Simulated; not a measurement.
**Os (hcp): from the first guess to the electronic structure**

What volume does Os (hcp) take, and is it a metal or an insulator at this level? The pressure is brought towards zero step by step, and the electronic structure follows.

Method: DFT LDA, scalar-relativistic, plane waves, PAW.

**The experiment to reproduce.**

Rietveld refinement of room-temperature powder X-ray diffraction gives a = 2.7332 ± 0.0001 Å and c = 4.3182 ± 0.0001 Å for osmium metal present as a minor phase in a CsOs₂O₆ sample [2]. Zero-point motion and thermal expansion make these lengths larger than those of a static lattice, together by roughly 0.2%.

The E₂g optical phonon at the zone centre lies at 164.9 ± 0.1 cm⁻¹ at room temperature. This is the zero-pressure limit of a quadratic fit to Raman data from a high-purity single crystal in a diamond anvil cell, excited at 514 nm; some runs at 647 nm gave the same frequencies within uncertainty [1]. The initial pressure slope is 0.73 ± 0.05 cm⁻¹/GPa, with a quadratic term of −0.008 cm⁻¹/GPa² [1]. With a bulk modulus of 400 GPa taken from earlier work, the slope yields a mode Grüneisen parameter of 1.77 ± 0.12, significantly above an estimate from a previous experiment up to 4 GPa [1].

An Os L₃-edge EXAFS fit to a metal foil, with twelve neighbours in one shell, gives an Os–Os distance of 2.69 Å [3]. It merges the two slightly different neighbour distances of the hcp lattice, so the lattice constants are the sharper test.

Sources

[1] "Raman scattering in osmium under pressure" (2005, arXiv:cond-mat/0503272)
[2] "Specific Heat of the beta-Pyrochlore Oxide Superconductors CsOs2O6 and RbOs2O6" (2005, arXiv:cond-mat/0501736)
[3] "Non-trivial Topological Surface States Regulation of 1T-OsCoTe$_2$ Enables Selective C-C Coupling for Highly Efficient Photochemical CO$_2$ Reduction Toward C$_{2+}$ hydrocarbons" (2024, arXiv:2408.11369)

Compared below:

“Specific Heat of the beta-Pyrochlore Oxide Superconductors CsOs2O6 and RbOs2O6”, 2005, arxiv:cond-mat/0501736 reports, for a powder of Os at 300 K: lattice constant a 2.7332 Å; lattice constant c 4.3182 Å.

The results are compared with them further down.

## (1) The starting structure

Symmetry: P6_3/mmc, No. 194, hexagonal system. The conventional cell has a = 2.740 Å, b = 2.740 Å, c = 4.326 Å, α = 90.00°, β = 90.00°, γ = 120.00°. Os (site symmetry -6m2) has 12 Os at 2.68 to 2.74 Å as nearest neighbours.

Coordinates:

```xyz
2
Lattice="2.7400 0.0000 0.0000 -1.3700 2.3729 0.0000 0.0000 0.0000 4.3265" Properties=species:S:1:pos:R:3 pbc="T T T"
Os    0.0000    1.5819    3.2448
Os    1.3700    0.7910    1.0816
```

## (2) Relaxing cell and atoms

Input file input.yaml:

```yaml
crystal:
  lattice:
    - [2.74, 0.0, 0.0]
    - [-1.37, 2.3729096064, 0.0]
    - [0.0, 0.0, 4.32646]
  atoms:
    - { symbol: Os, position: [0.3333333333, 0.6666666667, 0.75] }
    - { symbol: Os, position: [0.6666666667, 0.3333333333, 0.25] }
basis:
  ecutwfc: 420
  ecutrho_ratio: 4
kpoints:
  mp_grid: { grid: [18, 18, 10] }
hamiltonian:
  xc: lda
scf:
  occupations: { method: gaussian, width: 0.05 }
output:
  forces: true
  stress: true
  eigenvalues: true
relax:
  f_tol: 0.01
  max_steps: 60
  cell: { stress_tol: 0.15 }
```

Standard output:

```text
Warning: RAYON_NUM_THREADS=4 ignored (pool sized by the plan → 4); use --threads N
Engine: dft, x86_64-unknown-linux-gnu
Pseudopotentials: kind: paw
Pseudopotential: Os, paw, valence charge 16, recommended cutoff 420 eV (normal), Os.paw
Functional definition: SPW92
  exchange = slater_x
  correlation = pw_c
Crystal: 2 atoms, lattice volume = 28.130 Å³
Basis set: ecut = 420 eV, 561 PW (Γ)
Bands: 20, of which v1, the nominal top of the filled ones, is band 16 counted from 1 (15 counted from 0)
Symmetry: 24 space group operations
Space group: P63/mmc (ITA 194), of the structure as read, at distance tolerance 3.0e-5 Å
k-points: 222 of 3240
Non-local potential: Os, projectors of the file, l = 0: 3, l = 1: 2, l = 2: 2, l = 3: 1
PAW form: soft (Blöchl's): semilocal exchange-correlation on the pseudo side does not see the compensation charge
PAW frozen core: Os, regenerated for the run's functional, and the local potential with it (the file was generated under x = pbe(κ = 0.804, μ = 0.2195149727645171), c = pbe(β = 0.06672455060314922))
PAW one-centre angular grid: Os, 590 points (default); XC on 64 Gauss nodes
Initial density: superposition of atomic densities (neutral atoms: chi_scale 0, normalization atom), corrected by the library's trained network
Initial wavefunctions: pseudopotential atomic-orbital guess
Functional: x = slater, c = lda
SCF iter   1: F=—  HF=-22236.951206 eV  |F-HF|=—  |Δ(HF+E_count)|=         —  Δρ=9.63e-3  dr2=6.26e-3  ethr=1.77e-3  ⟨swp⟩=4.7  Hψ=17452  notcnv=0
preconditioner: auto → none  [metal: Δε(μ)=0.015 eV  Ē_g=6.807 eV  σ=0.050 eV  W_gap=0.16  n_scr=8 (ndim 8)  ℏωp=28.0 eV  f_vac=0.000  D(μ)=1.47/eV (n_scr^D=22)  sad-step TF]
SCF iter   2: F=—  HF=-22236.952573 eV  |F-HF|=—  |Δ(HF+E_count)|=   1.37e-3  Δρ=5.49e-3  dr2=2.01e-3  ethr=1.96e-5  ⟨swp⟩=2.0  Hψ=7320  notcnv=0
SCF iter   3: F=—  HF=-22236.953112 eV  |F-HF|=—  |Δ(HF+E_count)|=   5.39e-4  Δρ=2.42e-4  dr2=1.14e-5  ethr=6.29e-6  ⟨swp⟩=2.2  Hψ=6166  notcnv=0
SCF iter   4: F=—  HF=-22236.953109 eV  |F-HF|=—  |Δ(HF+E_count)|=   2.13e-6  Δρ=8.33e-5  dr2=4.64e-7  ethr=3.57e-8  ⟨swp⟩=2.7  Hψ=7446  notcnv=0
iter 5 did not close the SCF: its close was put off for the readings that it lacked (scf_convergence_deferred on its scf_iter line)
SCF iter   5: F=-22236.953110 eV  HF=-22236.953110 eV  |F-HF|=5.70e-9  |Δ(HF+E_count)|=   3.46e-8  Δρ=9.40e-6  dr2=1.41e-8  ethr=1.45e-9  ⟨swp⟩=2.0  Hψ=6032  notcnv=0
SCF iter   6: F=-22236.953110 eV  HF=-22236.953110 eV  |F-HF|=2.73e-10  |Δ(HF+E_count)|=   3.63e-9  Δρ=2.24e-6  dr2=6.93e-10  ethr=4.40e-11  ⟨swp⟩=2.8  Hψ=14680  notcnv=0
SCF 1 converged in 6 iterations: F = -22236.953110 eV  dr2 = 6.93e-10
relax step   1: F+E_penalty+E_count = -22236.95310950 eV  Δ(F+E_penalty+E_count) = +0.000e0 eV  max|allowed force component| = 7.401e-17 eV/Å  Δτ_max = 0.0000 Å  P = -11.112 GPa  Ω = 28.130 Å³  (6 SCF iters, dr2 threshold 1.00e-7 eV, accepted)
Crystal: 2 atoms, lattice volume = 25.843 Å³
Basis set: ecut = 420 eV, 537 PW (Γ)
Initial density: handed on by an earlier stage of this run
Initial wavefunctions: those handed on with the density
iter 1 solved again at ethr=3.60e-6 eV; its pass at ethr=3.10e-3 eV (dr2=1.15e-3 eV) is discarded
SCF iter   1: F=—  HF=-22236.840963 eV  |F-HF|=—  |Δ(HF+E_count)|=         —  Δρ=3.66e-3  dr2=1.06e-3  ethr=3.60e-6  ⟨swp⟩=2.1  Hψ=27047  notcnv=0
preconditioner: auto → none  [metal: Δε(μ)=0.002 eV  Ē_g=7.593 eV  σ=0.050 eV  W_gap=0.02  n_scr=8 (ndim 8)  ℏωp=29.2 eV  f_vac=0.000  D(μ)=1.49/eV (n_scr^D=22)]
SCF iter   2: F=—  HF=-22236.841588 eV  |F-HF|=—  |Δ(HF+E_count)|=   6.25e-4  Δρ=1.70e-3  dr2=2.21e-4  ethr=3.32e-6  ⟨swp⟩=1.0  Hψ=4440  notcnv=0
SCF iter   3: F=—  HF=-22236.841817 eV  |F-HF|=—  |Δ(HF+E_count)|=   2.30e-4  Δρ=1.14e-4  dr2=2.50e-6  ethr=6.89e-7  ⟨swp⟩=1.3  Hψ=4954  notcnv=0
SCF iter   4: F=—  HF=-22236.841820 eV  |F-HF|=—  |Δ(HF+E_count)|=   2.69e-6  Δρ=1.84e-5  dr2=2.84e-8  ethr=7.82e-9  ⟨swp⟩=2.1  Hψ=7602  notcnv=0
iter 5 did not close the SCF: its close was put off for the readings that it lacked (scf_convergence_deferred on its scf_iter line)
SCF iter   5: F=-22236.841820 eV  HF=-22236.841820 eV  |F-HF|=2.44e-10  |Δ(HF+E_count)|=   1.37e-8  Δρ=4.08e-6  dr2=8.69e-10  ethr=8.86e-11  ⟨swp⟩=2.1  Hψ=7911  notcnv=0
SCF iter   6: F=-22236.841820 eV  HF=-22236.841820 eV  |F-HF|=1.82e-11  |Δ(HF+E_count)|=  1.53e-10  Δρ=4.14e-7  dr2=1.58e-11  ethr=2.72e-12  ⟨swp⟩=1.0  Hψ=10441  notcnv=0
SCF 2 converged in 6 iterations: F = -22236.841820 eV  dr2 = 1.58e-11
relax step   2: F+E_penalty+E_count = -22236.84182014 eV  Δ(F+E_penalty+E_count) = +1.113e-1 eV  max|allowed force component| = 2.498e-16 eV/Å  Δτ_max = 0.0000 Å  P = +29.903 GPa  Ω = 25.843 Å³  energy of the carried Pulay correction = +6.596e-4 eV  (6 SCF iters, dr2 threshold 2.00e-7 eV, rejected (line search))
Crystal: 2 atoms, lattice volume = 27.473 Å³
iter 1 solved again at ethr=2.06e-6 eV; its pass at ethr=3.10e-3 eV (dr2=6.60e-4 eV) is discarded
SCF iter   1: F=—  HF=-22236.978694 eV  |F-HF|=—  |Δ(HF+E_count)|=         —  Δρ=2.66e-3  dr2=6.24e-4  ethr=2.06e-6  ⟨swp⟩=1.9  Hψ=26458  notcnv=0
preconditioner: auto → none  [metal: Δε(μ)=0.025 eV  Ē_g=7.013 eV  σ=0.050 eV  W_gap=0.27  n_scr=8 (ndim 8)  ℏωp=28.3 eV  f_vac=0.000  D(μ)=1.41/eV (n_scr^D=22)]
SCF iter   2: F=—  HF=-22236.979022 eV  |F-HF|=—  |Δ(HF+E_count)|=   3.28e-4  Δρ=1.21e-3  dr2=1.25e-4  ethr=1.95e-6  ⟨swp⟩=1.0  Hψ=4440  notcnv=0
SCF iter   3: F=—  HF=-22236.979148 eV  |F-HF|=—  |Δ(HF+E_count)|=   1.25e-4  Δρ=1.39e-4  dr2=3.78e-6  ethr=3.91e-7  ⟨swp⟩=2.0  Hψ=6169  notcnv=0
SCF iter   4: F=—  HF=-22236.979150 eV  |F-HF|=—  |Δ(HF+E_count)|=   2.61e-6  Δρ=1.87e-5  dr2=3.34e-8  ethr=1.18e-8  ⟨swp⟩=2.0  Hψ=7478  notcnv=0
SCF iter   5: F=—  HF=-22236.979150 eV  |F-HF|=—  |Δ(HF+E_count)|=   5.19e-7  Δρ=2.18e-6  dr2=6.11e-10  ethr=1.04e-10  ⟨swp⟩=2.0  Hψ=6218  notcnv=0
SCF iter   6: F=-22236.979150 eV  HF=-22236.979150 eV  |F-HF|=1.82e-11  |Δ(HF+E_count)|=  2.29e-10  Δρ=3.46e-7  dr2=2.40e-11  ethr=1.00e-12  ⟨swp⟩=4.1  Hψ=14292  notcnv=0
SCF 3 converged in 6 iterations: F = -22236.979150 eV  dr2 = 2.40e-11
relax step   3: F+E_penalty+E_count = -22236.97914967 eV  Δ(F+E_penalty+E_count) = -2.604e-2 eV  max|allowed force component| = 1.434e-16 eV/Å  Δτ_max = 0.0000 Å  P = -1.246 GPa  Ω = 27.473 Å³  energy of the carried Pulay correction = +1.841e-4 eV  (6 SCF iters, accepted)
Crystal: 2 atoms, lattice volume = 27.391 Å³
iter 1 solved again at ethr=6.37e-9 eV; its pass at ethr=3.10e-3 eV (dr2=2.04e-6 eV) is discarded
SCF iter   1: F=—  HF=-22236.979477 eV  |F-HF|=—  |Δ(HF+E_count)|=         —  Δρ=1.29e-4  dr2=1.54e-6  ethr=6.37e-9  ⟨swp⟩=3.9  Hψ=25908  notcnv=0
preconditioner: auto → none  [metal: Δε(μ)=0.025 eV  Ē_g=7.040 eV  σ=0.050 eV  W_gap=0.27  n_scr=8 (ndim 8)  ℏωp=28.4 eV  f_vac=0.000  D(μ)=1.40/eV (n_scr^D=10)]
SCF iter   2: F=—  HF=-22236.979477 eV  |F-HF|=—  |Δ(HF+E_count)|=   6.22e-7  Δρ=6.07e-5  dr2=3.21e-7  ethr=4.81e-9  ⟨swp⟩=1.0  Hψ=4443  notcnv=0
iter 3 did not close the SCF: its close was put off for the readings that it lacked (scf_convergence_deferred on its scf_iter line)
SCF iter   3: F=-22236.979478 eV  HF=-22236.979478 eV  |F-HF|=2.00e-10  |Δ(HF+E_count)|=   2.44e-7  Δρ=2.32e-6  dr2=4.77e-10  ethr=1.00e-9  ⟨swp⟩=1.8  Hψ=6879  notcnv=0
iter 4 did not close the SCF: its close was put off for the readings that it lacked (scf_convergence_deferred on its scf_iter line)
SCF iter   4: F=-22236.979478 eV  HF=-22236.979478 eV  |F-HF|=0.00e0  |Δ(HF+E_count)|=  3.46e-10  Δρ=5.08e-7  dr2=2.81e-11  ethr=1.49e-12  ⟨swp⟩=2.0  Hψ=7992  notcnv=0
iter 5 did not close the SCF: its close was put off for the readings that it lacked (scf_convergence_deferred on its scf_iter line)
SCF iter   5: F=-22236.979478 eV  HF=-22236.979478 eV  |F-HF|=7.28e-12  |Δ(HF+E_count)|=  7.28e-12  Δρ=4.22e-8  dr2=2.78e-13  ethr=1.00e-12  ⟨swp⟩=1.0  Hψ=4440  notcnv=0
iter 6 did not close the SCF: its close was put off for the readings that it lacked (scf_convergence_deferred on its scf_iter line)
SCF iter   6: F=-22236.979478 eV  HF=-22236.979478 eV  |F-HF|=1.09e-11  |Δ(HF+E_count)|=  7.28e-12  Δρ=1.15e-8  dr2=2.76e-14  ethr=1.00e-12  ⟨swp⟩=1.0  Hψ=4440  notcnv=0
SCF iter   7: F=-22236.979478 eV  HF=-22236.979478 eV  |F-HF|=7.28e-12  |Δ(HF+E_count)|=  1.09e-11  Δρ=3.38e-9  dr2=8.78e-16  ethr=1.00e-12  ⟨swp⟩=1.0  Hψ=9768  notcnv=0
SCF 4 converged in 7 iterations: F = -22236.979478 eV  dr2 = 8.78e-16
relax step   4: F+E_penalty+E_count = -22236.97947771 eV  Δ(F+E_penalty+E_count) = -3.280e-4 eV  max|allowed force component| = 1.943e-16 eV/Å  Δτ_max = 0.0000 Å  P = +0.066 GPa  Ω = 27.391 Å³  energy of the carried Pulay correction = +2.071e-4 eV  (7 SCF iters, dr2 threshold 2.00e-7 eV, accepted)
Initial wavefunctions: pseudopotential atomic-orbital guess (no wavefunctions were taken with the density)
iter 1 solved again at ethr=8.92e-9 eV; its pass at ethr=3.10e-3 eV (dr2=2.85e-6 eV) is discarded
SCF iter   1: F=—  HF=-22236.979236 eV  |F-HF|=—  |Δ(HF+E_count)|=         —  Δρ=6.28e-5  dr2=1.66e-7  ethr=8.92e-9  ⟨swp⟩=3.6  Hψ=31419  notcnv=0
SCF iter   2: F=—  HF=-22236.979236 eV  |F-HF|=—  |Δ(HF+E_count)|=  1.89e-10  Δρ=2.95e-5  dr2=3.27e-8  ethr=5.20e-10  ⟨swp⟩=1.9  Hψ=6916  notcnv=0
SCF iter   3: F=—  HF=-22236.979236 eV  |F-HF|=—  |Δ(HF+E_count)|=   8.07e-9  Δρ=2.17e-6  dr2=4.25e-10  ethr=1.02e-10  ⟨swp⟩=2.0  Hψ=4884  notcnv=0
iter 4 did not close the SCF: its close was put off for the readings that it lacked (scf_convergence_deferred on its scf_iter line)
SCF iter   4: F=-22236.979236 eV  HF=-22236.979236 eV  |F-HF|=3.64e-12  |Δ(HF+E_count)|=  5.82e-11  Δρ=4.79e-7  dr2=1.33e-11  ethr=1.33e-12  ⟨swp⟩=2.0  Hψ=8009  notcnv=0
iter 5 did not close the SCF: its close was put off for the readings that it lacked (scf_convergence_deferred on its scf_iter line)
SCF iter   5: F=-22236.979236 eV  HF=-22236.979236 eV  |F-HF|=0.00e0  |Δ(HF+E_count)|=  3.64e-12  Δρ=4.60e-8  dr2=1.25e-13  ethr=1.00e-12  ⟨swp⟩=1.0  Hψ=4440  notcnv=0
iter 6 did not close the SCF: its close was put off for the readings that it lacked (scf_convergence_deferred on its scf_iter line)
SCF iter   6: F=-22236.979236 eV  HF=-22236.979236 eV  |F-HF|=0.00e0  |Δ(HF+E_count)|=  3.64e-12  Δρ=3.84e-9  dr2=1.33e-15  ethr=1.00e-12  ⟨swp⟩=1.0  Hψ=4440  notcnv=0
iter 7 did not close the SCF: its close was put off for the readings that it lacked (scf_convergence_deferred on its scf_iter line)
SCF iter   7: F=-22236.979236 eV  HF=-22236.979236 eV  |F-HF|=1.46e-11  |Δ(HF+E_count)|=  1.09e-11  Δρ=6.89e-10  dr2=5.64e-17  ethr=1.00e-12  ⟨swp⟩=1.0  Hψ=4440  notcnv=0
SCF iter   8: F=-22236.979236 eV  HF=-22236.979236 eV  |F-HF|=3.64e-12  |Δ(HF+E_count)|=  1.46e-11  Δρ=9.54e-11  dr2=1.40e-18  ethr=1.00e-12  ⟨swp⟩=1.0  Hψ=9768  notcnv=0
SCF 5 converged in 8 iterations: F = -22236.979236 eV  dr2 = 1.40e-18
relax step   5: F+E_penalty+E_count = -22236.97923608 eV  Δ(F+E_penalty+E_count) = +2.416e-4 eV  max|allowed force component| = 1.388e-16 eV/Å  Δτ_max = 0.0000 Å  P = +0.081 GPa  Ω = 27.391 Å³  stress off target by 8.54e-2 GPa  SCF on the basis re-selected at this cell (its energy is not comparable with the rows above)  (8 SCF iters)
basis re-selected at this cell: Δ(F+E_penalty+E_count) = +2.416e-4 eV, ΔP = +0.015 GPa vs the last step (what re-selecting the basis moved, of the pressure what is left beyond the Pulay correction that the steps carried, after the strain that the cell walked since its last selection, with what the two solves' SCF thresholds leave and, on support functions, any second-order correction that the steps lacked; it is no measure of the basis error at this ecutwfc). This SCF's stress stands 8.54e-2 GPa from its target on what of the cell is left free (relax.cell.stress_tol is 1.50e-1 GPa) and its largest allowed force component is 1.39e-16 eV/Å (relax.f_tol is 1.00e-2 eV/Å): within both
SCF converged after 8 iterations
Free energy (F): -22236.979236 eV
Harris-Foulkes:  -22236.979236 eV  (|F-HF|=3.64e-12)
Internal energy: -22236.977487 eV  (E = F + TS)
E sigma→0 (E₀):  -22236.978362 eV
Entropy (-TS):   -0.001749 eV (-0.874 meV/atom)
Fermi energy:    26.305451 eV
--- Per-component energies (eV) ---
  E_band       = -122.060654
  E_kinetic    = 1127.285272
  E_local      = -1539.849383  (includes V_loc(G=0)·N_el)
  E_nonlocal   = 10.497767
  E_hartree    = 640.632065
  E_xc         = -531.550913
  E_vxc        = -569.599635  (∫ρ·V_xc dr)
  E_paw        = -17495.458644  (= ΣΔE_a)
  E_vpaw       = -431.658621  (= ΣTr[D̂ρ^β])
  E_aug_tail   = -0.000184  (compensation charges beyond the density's cutoff)
  E_ewald      = -4449.258936
  E_core_change = 0.725468  (= ΣΔE_core)
  E_smearing   = -0.001749  (= −TS)
  E_closure    = -0.000000  (closes the sum)
  Σ components = -22236.979236   (vs F -22236.979236, Δ=0.00e0)
--- Forces (eV/Å), atoms counted from 1 ---
  atom   1  Os     0.00000000     0.00000000    -0.00000000
  atom   2  Os     0.00000000    -0.00000000     0.00000000
  max |Σ_I F_I| component: 1.85e-17 eV/Å
--- Stress (GPa, compression-positive) ---
        0.078398       0.000000      -0.000000
        0.000000       0.078398       0.000000
       -0.000000       0.000000       0.085428
  P = ⅓ Tr σ = 0.0807 GPa (0.807 kbar)
--- Band table (eV; the first three rows and the last of 222) ---
  k-point 0: bands = ["-60.3445", "-60.2171", "-20.3635", "-19.3535", "-19.3535", "-19.1634", "-19.1634", "-19.1063", "15.1896", "18.3128", "23.1495", "23.1495", "23.3979", "24.0185", "24.0185", "24.7121", "24.7121", "26.3990", "28.0613", "28.0613"]
  k-point 1: bands = ["-60.3414", "-60.2203", "-20.3346", "-19.3489", "-19.3489", "-19.1681", "-19.1681", "-19.1392", "15.3187", "18.3325", "23.0683", "23.0683", "23.3230", "23.9333", "23.9333", "24.9089", "24.9089", "25.9724", "28.0806", "28.0806"]
  k-point 2: bands = ["-60.3325", "-60.2294", "-20.2502", "-19.3355", "-19.3355", "-19.2338", "-19.1818", "-19.1818", "15.6936", "18.3698", "22.9245", "22.9245", "23.1205", "23.7131", "23.7131", "24.9768", "25.3895", "25.3895", "28.0908", "28.0908"]
  k-point 221: bands = ["-60.2085", "-60.2085", "-20.1078", "-20.1078", "-19.8232", "-19.8232", "-19.3299", "-19.3299", "20.2989", "20.2989", "21.2345", "21.2345", "22.8206", "22.8206", "24.8912", "24.8912", "27.9987", "27.9987", "34.8993", "34.8993"]
--- Relaxed structure (4 steps of the walk, 3 accepted, 1 SCFs on fresh bases) ---
  F+E_penalty+E_count = -22236.97923608 eV   max|allowed force component| = 1.388e-16 eV/Å   (the final SCF, on the basis selected at the relaxed cell)
  cell:  # Å, volume = 27.3914 Å³
    - [2.7140663546385517, -7.403293151277159e-33, -2.313529109774112e-34]
    - [-1.3570331773192759, 2.350450410673611, 2.158552045616645e-34]
    - [-1.8265312321548694e-34, 1.8265312321548698e-34, 4.293806049531305]
  atoms:
    - { symbol: Os, position: [0.33333333333333337, 0.6666666666666667, 0.75] }
    - { symbol: Os, position: [0.6666666666666667, 0.33333333333333337, 0.25] }
```

It took 9.2 s on 4 threads of an x86-64 CPU, shared host; peak memory 0.47 GiB.

Relaxation path:

```
step  energy from step 1 (meV/atom)  largest force component (eV/Å)  pressure (GPa)  volume (Å³/atom)
   1                            0.0                           0.000          -11.11            14.065
   2                           55.6                           0.000           29.90            12.922
   3                          -13.0                           0.000           -1.25            13.736
   4                          -13.2                           0.000            0.07            13.696
   5                          -13.1                           0.000            0.08            13.696
```

Step 1 is the start. Step 2 was tried and not accepted. Step 5 repeats the geometry before it on a plane-wave basis chosen anew for the final cell, which shifts the energy by +0.1 meV/atom. The run keeps the 24 symmetry operations that it found, so it can't reach a distortion that breaks them.

Result: volume 13.696 Å³/atom, pressure 0.08 GPa, no gap.

## (3) The cell, before and after

The cell before and after:

| cell as typed | before | after | change |
| --- | --- | --- | --- |
| a (Å) | 2.740 | 2.714 | -0.9 % |
| b (Å) | 2.740 | 2.714 | -0.9 % |
| c (Å) | 4.326 | 4.294 | -0.8 % |
| volume (Å³/atom) | 14.065 | 13.696 | -2.6 % |
| shortest distance (Å) | 2.680 | 2.658 | -0.8 % |
| space group | P6_3/mmc | P6_3/mmc | same |

(Part 1 of 2 ends here.)
